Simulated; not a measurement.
## FeB2: the effect of functional

Crystal: FeB2.

```xyz
3
Lattice="3.1047 0.0000 0.0000 -1.5524 2.6888 0.0000 0.0000 0.0000 3.0945" Properties=species:S:1:pos:R:3 pbc="T T T"
Fe    0.0000    0.0000    0.0000
B     1.5524    0.8963    1.5473
B     0.0000    1.7925    1.5473
```

The cell isn't the ideal one: volume scaled by 1.06.

Alike in all runs:

```yaml
Program: an electronic-structure code
Task: single point
Potentials_or_basis: built-in PAW
k_mesh: 10 × 10 × 9
Occupations: fermi-dirac, width 0.05 eV
Spin: collinear spin, ferromagnetic start
Starting_moments: "[3.0, 0.0, 0.0] μB"
```

```csv
functional,cutoff,pressure (GPa),moment (μB)
r2SCAN,500 eV (not typed: the program's choice for these potentials),?,?
LDA,420 eV (not typed: the program's choice for these potentials),-33.6,2.31
PBE,420 eV (not typed: the program's choice for these potentials),-19.9,2.60
PBEsol,420 eV (not typed: the program's choice for these potentials),-25.8,2.55
```

What does the run with functional r2SCAN give?

Pressure -14.9 GPa; moment 3.29 μB.

Caveats: a cell with one magnetic atom can't hold antiferromagnetic order, which such compounds often take; the PAW data sets come from PBE, with cores solved anew for the run's functional, which leaves a small shift of forces and pressure (some runs); the magnetic or orbital state may not be the lowest (some runs).

Wall-clock times with 3 atoms in the input: PBE single point, 5.2 s; LDA single point, 5.5 s; PBEsol single point, 7.2 s; r2SCAN single point, 11 s. They ran on one thread of Intel Xeon at 2.3 GHz. Launch command: `dft run input.yaml --threads 1 --pin off --max-ram 3584MiB --backend cpu --events-out ev --progress --plain --runs-dir out`. This isn't a like-for-like benchmark. The hosts were shared, and the program was a development build.
